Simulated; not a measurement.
# InH₃+ (quartet): inputs that go wrong

2 inputs are run for InH₃+ (quartet) as typed; the log has to tell whether the result can be used and what must change.

The runs use an electronic-structure code, Gaussian basis; the settings change from run to run.

21 further runs of the same task are left out: 7 for a known fault of the program, 6 that didn't finish, 8 set aside as unsound or not needed.

### 1 What is computed

The geometry is a PBE0/def2-TZVP stationary point (not a proven minimum) of the parent state, kept for this charge and spin. No spin-orbit coupling is included. Elements past krypton take def2 core potentials.

4 atoms, charge 1, spin multiplicity 4.

Atoms are counted from 1 here; the program's logs count them from 0.

Bond lengths: In1–H2 1.760 Å, H3–H4 0.769 Å.

### 2 Try 1

in.yaml reads:

```yaml
crystal:
  periodic: [false, false, false]
  atoms:
    - {symbol: In, position_ang: [0.000000, 0.017034, -0.038458]}
    - {symbol: H, position_ang: [0.000000, -1.726316, -0.276632]}
    - {symbol: H, position_ang: [0.384545, -0.107040, 2.328746]}
    - {symbol: H, position_ang: [-0.384545, -0.107040, 2.328746]}
basis:
  gaussian: {orbitals: def2-SVP}
total_charge: 1
magnetization: {spin_polarized: false, initial_magnetization: 3}
correlation: {method: fic_mrcisd_q, electrons: all, active_space: {window: {electrons: 6, orbitals: 5}}}
```

The run is started by

```
dft run in.yaml --threads 1 --pin off --events-out ev --progress --plain --max-ram 2393MiB
```

Standard output:

```text
Functional definition: HF
  name "HF"
  cite "Fock, Z. Phys. 61, 126 (1930) doi:10.1007/BF01340294"
  parent pbe
  exchange = exact_x
  correlation = 0
494 factors; integrals over basis functions are off by at most 5.5e-4 eV
mean field evaluation 1: about -5180.8859 eV, gradient 8.7e0 eV
mean field evaluation 2: about -5180.8933 eV, gradient 8.7e0 eV
mean field evaluation 4: about -5182.6857 eV, gradient 1.2e0 eV
mean field evaluation 8: about -5182.6995 eV, gradient 1.1e-4 eV
mean field evaluation 16: about -5182.6969 eV, gradient 3.3e-1 eV
mean field -5182.69952723 eV, -190.4606946659 hartree, gradient 5.6e-7 eV, S^2 3.750000; 4 other end points of the search recorded, 0 dependent functions left out
reference -5182.69952723 eV, -190.4606946659 hartree; 13, 10 occupied and 28, 31 virtual orbitals, 494 factors
Error: 6 electrons in 5 orbitals form no window around the highest filled level of the reference
```

It took 0.39 s on 1 thread of Arm Neoverse V2, shared host.

Diagnosis: The run stopped with an error. The active window can't be built from these electrons and orbitals. To mend it, choose counts that fit the spin, the electrons and the basis.

### 3 Try 2

in.yaml reads:

```yaml
crystal:
  periodic: [false, false, false]
  atoms:
    - {symbol: In, position_ang: [0.000000, 0.017034, -0.038458]}
    - {symbol: H, position_ang: [0.000000, -1.726316, -0.276632]}
    - {symbol: H, position_ang: [0.384545, -0.107040, 2.328746]}
    - {symbol: H, position_ang: [-0.384545, -0.107040, 2.328746]}
basis:
  gaussian: {orbitals: def2-SVP}
total_charge: 1
magnetization: {spin_polarized: false, initial_magnetization: 3}
correlation: {method: sc_nevpt2, electrons: outside_noble_gas}
```

Same command.

Standard output:

```text
Error: this correlation method needs an active space: name one as the reference
```

It took 0.03 s on 1 thread of Arm Neoverse V2, shared host.

Diagnosis: The run was refused. This method needs an active space and has none. Fix: add an active_space block.

### 4 Summary

```
try                   level                ended                                                               cause    time
  1  MRCISD+Q(6,5)/def2-SVP  stopped by an error  the active window can't be built from these electrons and orbitals  0.39 s
  2    'sc_nevpt2'/def2-SVP              refused                      this method needs an active space and has none  0.03 s
```

1 stopped by an error, 1 refused.
